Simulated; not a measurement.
# ZrIr3: response to strain, part 2 of 2

Aim: deform ZrIr3 (zz strain of +2 %) and compute stress, forces and field gradients with LAPW, PAW and all-electron datasets made for the crystal.

DFT LDA; a database cell (COD). «Crystal datasets» are all-electron PAW datasets made for this crystal. Earlier steps stand in the parts before.

## Step 5: Datasets made for this crystal

input.yaml reads:

```yaml
crystal:
  lattice:
    - [3.94, 0.0, 0.0]
    - [0.0, 3.94, 0.0]
    - [0.0, 0.0, 4.0188]
  atoms:
    - { symbol: Zr, position: [0.0, 0.0, 0.0] }
    - { symbol: Ir, position: [0.0, 0.5, 0.5] }
    - { symbol: Ir, position: [0.5, 0.0, 0.5] }
    - { symbol: Ir, position: [0.5, 0.5, 0.0] }
kpoints:
  mp_grid: { grid: [9, 9, 9] }
scf:
  occupations: { method: fermi_dirac, width: 0.03 }
hamiltonian:
  xc: lda
  pseudopotentials: { kind: all_electron, datasets: crystal }
output:
  forces: true
  stress: true
  eigenvalues: true
  efg: { contact_densities: true }
```

The run is started by

```console
> dft run input.yaml --threads 1 --pin off --max-ram 4096MiB --backend cpu --events-out ev --progress --plain --runs-dir out
```

The program printed:

```text
hamiltonian.pseudopotentials.datasets: crystal makes datasets for this crystal and solves the spheres of its atoms anew in each pass: cutoff 260.0 eV, the density's 1040.0 eV; for an error of 0.50 meV an atom under PBE, 2.0 meV for the cell; an energy difference from a run of another recipe may be off by several times the error for the cell, under r2SCAN by more, where some 0.1 meV an atom stays at smaller errors; Zr in spheres of 1.376 Å, 12 of its electrons in bands; Ir in spheres of 1.376 Å, 17 of its electrons in bands
band count auto-derived: 41 (N_el = 63.0; filled up to band 32; 38 by the electrons, moments and atoms)
Zr, Ir: output.efg is read without spin–orbit coupling, which moves field gradients at and beside such atoms by some per cent and up to a factor of two; PAW files take it under magnetization.noncollinear and magnetization.spin_orbit
Engine: dft
Pseudopotentials: kind: all_electron
Pseudopotential: Zr, paw, valence charge 12, recommended cutoff 260 eV (normal), Koelling and Harmon's equation, gaussian nucleus
Pseudopotential: Ir, paw, valence charge 17, recommended cutoff 260 eV (normal), Koelling and Harmon's equation, gaussian nucleus
Functional definition: SPW92
  exchange = slater_x
  correlation = pw_c
Crystal: 4 atoms, lattice volume = 62.386 Å³
Basis set: ecut = 260 eV, 603 PW (Γ)
Bands: 41, of which v1, the nominal top of the filled ones, is band 32 counted from 1 (31 counted from 0)
Symmetry: 16 space group operations
Space group: P4/mmm (ITA 123), of the structure as read, at distance tolerance 4.0e-5 Å
k-points: 75 of 729
Non-local potential: Zr, projectors of the file, l = 0: 2, l = 1: 2, l = 2: 2
Non-local potential: Ir, projectors of the file, l = 0: 2, l = 1: 2, l = 2: 2
PAW form: soft (Blöchl's): semilocal exchange-correlation on the pseudo side does not see the compensation charge
PAW one-centre angular grid: Zr, 590 points (default); XC on its mesh's 1891 points in the sphere
PAW one-centre angular grid: Ir, 590 points (default); XC on its mesh's 1817 points in the sphere
Initial density: superposition of atomic densities (neutral atoms: chi_scale 0, normalization atom)
Initial wavefunctions: pseudopotential atomic-orbital guess
Functional: x = slater, c = lda
iter 1 solved again at ethr=3.14e-2 eV; its pass at ethr=1.00e-1 eV (dr2=1.98e1 eV) is discarded
SCF iter   1: F=—  HF=-1552090.573669 eV  |F-HF|=—  |Δ(HF+E_count)|=         —  Δρ=1.58e-1  dr2=2.06e1  ethr=3.14e-2  ⟨swp⟩=2.0  Hψ=14956  notcnv=0
preconditioner: auto → Kerker (q_TF=auto, 2.733 Å⁻¹)  [metal: Δε(μ)=0.059 eV  Ē_g=11.150 eV  σ=0.030 eV  W_gap=0.38  n_scr=18 (ndim 8)  ℏωp=28.6 eV  f_vac=0.000  D(μ)=1.76/eV (n_scr^D=18)]
SCF iter   2: F=—  HF=-1552087.335161 eV  |F-HF|=—  |Δ(HF+E_count)|=    3.24e0  Δρ=7.14e-2  dr2=3.83e0  ethr=3.14e-2  ⟨swp⟩=2.0  Hψ=6152  notcnv=0
SCF iter   3: F=—  HF=-1552086.211637 eV  |F-HF|=—  |Δ(HF+E_count)|=    1.12e0  Δρ=2.27e-2  dr2=4.51e-1  ethr=6.07e-3  ⟨swp⟩=3.0  Hψ=7173  notcnv=0
SCF iter   4: F=—  HF=-1552086.541007 eV  |F-HF|=—  |Δ(HF+E_count)|=   3.29e-1  Δρ=1.67e-2  dr2=2.60e-1  ethr=7.16e-4  ⟨swp⟩=3.0  Hψ=6777  notcnv=0
iter 5 solved again at ethr=3.61e-5 eV; its pass at ethr=4.12e-4 eV (dr2=2.27e-2 eV) is discarded
SCF iter   5: F=—  HF=-1552086.533966 eV  |F-HF|=—  |Δ(HF+E_count)|=   7.04e-3  Δρ=5.02e-3  dr2=2.24e-2  ethr=3.61e-5  ⟨swp⟩=2.0  Hψ=13222  notcnv=0  defer=1
SCF iter   6: F=—  HF=-1552086.531699 eV  |F-HF|=—  |Δ(HF+E_count)|=   2.27e-3  Δρ=1.11e-3  dr2=6.07e-4  ethr=3.55e-5  ⟨swp⟩=3.0  Hψ=6342  notcnv=0  defer=1
SCF iter   7: F=—  HF=-1552086.531674 eV  |F-HF|=—  |Δ(HF+E_count)|=   2.45e-5  Δρ=7.20e-4  dr2=4.53e-4  ethr=9.64e-7  ⟨swp⟩=3.0  Hψ=6793  notcnv=0
SCF iter   8: F=—  HF=-1552086.531616 eV  |F-HF|=—  |Δ(HF+E_count)|=   5.86e-5  Δρ=4.40e-4  dr2=1.95e-4  ethr=7.19e-7  ⟨swp⟩=3.0  Hψ=6113  notcnv=0
SCF iter   9: F=—  HF=-1552086.531616 eV  |F-HF|=—  |Δ(HF+E_count)|=   5.09e-7  Δρ=3.24e-4  dr2=1.08e-4  ethr=3.09e-7  ⟨swp⟩=2.0  Hψ=5450  notcnv=0  defer=1
SCF iter  10: F=—  HF=-1552086.531609 eV  |F-HF|=—  |Δ(HF+E_count)|=   7.58e-6  Δρ=9.77e-5  dr2=9.34e-6  ethr=1.72e-7  ⟨swp⟩=2.0  Hψ=5448  notcnv=0
SCF iter  11: F=—  HF=-1552086.531607 eV  |F-HF|=—  |Δ(HF+E_count)|=   1.36e-6  Δρ=4.38e-5  dr2=2.01e-6  ethr=1.48e-8  ⟨swp⟩=3.0  Hψ=5591  notcnv=0
SCF iter  12: F=-1552086.531607 eV  HF=-1552086.531607 eV  |F-HF|=6.98e-8  |Δ(HF+E_count)|=   2.16e-7  Δρ=1.01e-5  dr2=9.67e-8  ethr=3.19e-9  ⟨swp⟩=2.1  Hψ=5454  notcnv=0
SCF 1 converged in 12 iterations: F = -1552086.531657 eV  dr2 = 9.67e-8
  Residual-converged pass: ⟨swp⟩=3.5  Hψ=7427  notcnv=0  max |occ|·‖R‖ = 6.6e-6 eV (tolerance 6.7e-6 eV)  dr2=9.35e-8  dr2_onsite=3.17e-8  max |Δocc| = 1.4e-9
SCF converged after 12 iterations
Free energy (F): -1552086.531657 eV
Harris-Foulkes:  -1552086.531657 eV  (|F-HF|=6.98e-8)
Internal energy: -1552086.523687 eV  (E = F + TS)
E sigma→0 (E₀):  -1552086.527672 eV
Entropy (-TS):   -0.007970 eV (-1.993 meV/atom)
Past the cutoff: the bands carry plane waves up to 1.75 times it, of which those up to 1.5 times it add -0.000618 eV an atom, each by itself; the spheres take 0.000460 eV an atom off the energy for waves past 1.75 times it
By the cutoff:   a pressure is off by up to 0.010 GPa (1.2 times the spheres' own share and the shells' term, over an atom's volume, and 0.004 GPa: a bound that held against runs at twice the plane waves)
Past the cutoffs: a stress includes 0.0003 GPa for waves and charges beyond them, in addition to the slope of what the spheres take
In the spheres:  the bands' charges fall short by 8.0e-7 e at most (sound up to 1e-3)
Fermi energy:    26.627655 eV
--- Per-component energies (eV) ---
  The terms above E_closure are by the made datasets' own strengths, without shells solved beside the bands.
--- Forces (eV/Å), atoms counted from 1 ---
  atom   1  Zr    -0.00000000     0.00000000     0.00000000
  atom   2  Ir    -0.00000000     0.00000000     0.00000000
  atom   3  Ir     0.00000000    -0.00000000     0.00000000
  atom   4  Ir    -0.00000000     0.00000000     0.00000000
  max |Σ_I F_I| component: 6.00e-29 eV/Å
--- Stress (GPa, compression-positive) ---
      -10.619412       0.000000       0.000000
        0.000000     -10.619412       0.000000
        0.000000       0.000000     -14.637987
  P = ⅓ Tr σ = -11.9589 GPa (-119.589 kbar)
--- PAW observables at the nuclei: V_zz in 10²¹ V/m², potentials from the cell's mean, atoms counted from 1 ---
  atom   1  Zr V_zz =    +0.028284   η = 0.0000   by run symmetry: allowed
            electrostatic potential = -5936.287261 V   contact ρ = 488445.766015 e/Å³
  atom   2  Ir V_zz =    -1.229834   η = 0.9845   by run symmetry: allowed
            electrostatic potential = -15787.842456 V   contact ρ = 11117228.735826 e/Å³
  atom   3  Ir V_zz =    -1.229834   η = 0.9845   by run symmetry: allowed
            electrostatic potential = -15787.842453 V   contact ρ = 11117228.735843 e/Å³
  atom   4  Ir V_zz =    -3.192996   η = 0.0000   by run symmetry: allowed
            electrostatic potential = -15787.845609 V   contact ρ = 11117230.962428 e/Å³
--- Band table (eV; the first three rows and the last of 75) ---
  k-point 0: bands = ["-65.3241", "-65.2830", "-65.2816", "-22.3102", "-22.3102", "-22.3021", "-22.0578", "-22.0578", "-22.0487", "-21.9269", "-21.9269", "-21.9264", "-21.3781", "0.4785", "0.4818", "0.4818", "17.6833", "20.4740", "20.5000", "20.7058", "21.0775", "21.0775", "21.0908", "24.2636", "24.4814", "24.4814", "26.4841", "26.7384", "27.8714", "28.3615", "28.3615", "28.5466", "29.3930", "29.7658", "29.7658", "30.8212", "30.9637"]
  k-point 1: bands = ["-65.3231", "-65.2840", "-65.2816", "-22.3043", "-22.3043", "-22.2948", "-22.0600", "-22.0600", "-22.0492", "-21.9442", "-21.9307", "-21.9307", "-21.3675", "0.4639", "0.4791", "0.4791", "17.8542", "20.5697", "20.6373", "20.8106", "21.1559", "21.1974", "21.1974", "24.1497", "24.5615", "24.5615", "26.3304", "26.7527", "27.5906", "27.5906", "27.6884", "28.5229", "28.5470", "30.0575", "30.0575", "30.8348", "30.9110"]
  k-point 2: bands = ["-65.3202", "-65.2869", "-65.2815", "-22.2881", "-22.2881", "-22.2732", "-22.0669", "-22.0669", "-22.0504", "-21.9906", "-21.9403", "-21.9403", "-21.3428", "0.4274", "0.4724", "0.4724", "18.3466", "20.8027", "21.0294", "21.1113", "21.3438", "21.5524", "21.5524", "23.8410", "24.7714", "24.7714", "25.9044", "26.3810", "26.3810", "26.7296", "26.9766", "27.2080", "28.5482", "29.7417", "29.7417", "30.5207", "30.5848"]
  k-point 74: bands = ["-65.2973", "-65.2962", "-65.2948", "-22.4347", "-22.2624", "-22.2478", "-22.2437", "-21.9758", "-21.9596", "-21.9332", "-21.9325", "-21.9159", "-21.3629", "0.4218", "0.4262", "0.4353", "20.1960", "20.2829", "20.2844", "21.3287", "23.5110", "23.5713", "23.7518", "24.2185", "24.3848", "24.4724", "24.8505", "25.1107", "26.1293", "26.8760", "26.8991", "27.4848", "27.9208", "28.5700", "28.5885", "30.1220", "30.2130"]
```

It took 52 s on 1 thread of Arm Neoverse V1, shared host; peak memory 0.96 GiB.

This run gives: pressure -11.96 GPa; no gap; Vzz Zr1 0.03 (η = 0.00), Ir2 -1.23 (η = 0.98), Ir4 -3.19 (η = 0.00) (10²¹ V/m²).

## Step 6: Side by side

Stress (GPa, compression positive):

```csv
method,xx,yy,zz,yz,xz,xy
LAPW,-10.62,-10.62,-14.64,0.00,0.00,0.00
PAW,-10.64,-10.64,-14.66,0.00,0.00,0.00
crystal datasets,-10.62,-10.62,-14.64,0.00,0.00,0.00
```

| method | pressure (GPa) | Vzz Zr1 (10²¹ V/m²) | Vzz Ir2 (10²¹ V/m²) | Vzz Ir4 (10²¹ V/m²) | SCF cycles, by the record's count |
| --- | --- | --- | --- | --- | --- |
| LAPW | -11.96 | – | – | – | 13 |
| PAW | -11.98 | 0.03 | -1.31 | -3.25 | 6 |
| crystal datasets | -11.96 | 0.03 | -1.23 | -3.19 | 12 |

## Step 7: Summary of results

This closing draws on all 2 parts.

```
                                 quantity                                                 value
                                 pressure  LAPW -11.96, PAW -11.98, crystal datasets -11.96 GPa
largest shear or deviatoric stress (LAPW)                                              2.68 GPa
```

The largest part of the stress beyond the pressure is 2.68 GPa in size, in the zz component; the atoms are carried along and not relaxed. No run of the undeformed cell stands beside it, so pressure and stress hold what the given cell had before the change, as far as its symmetry allows. PAW: stress within 0.03 GPa of LAPW. Crystal datasets: stress within 0.01 GPa of LAPW. Spin-orbit coupling is left out, though the cell holds Ir; in elements this heavy it can shift bands and gaps by tenths of an eV.
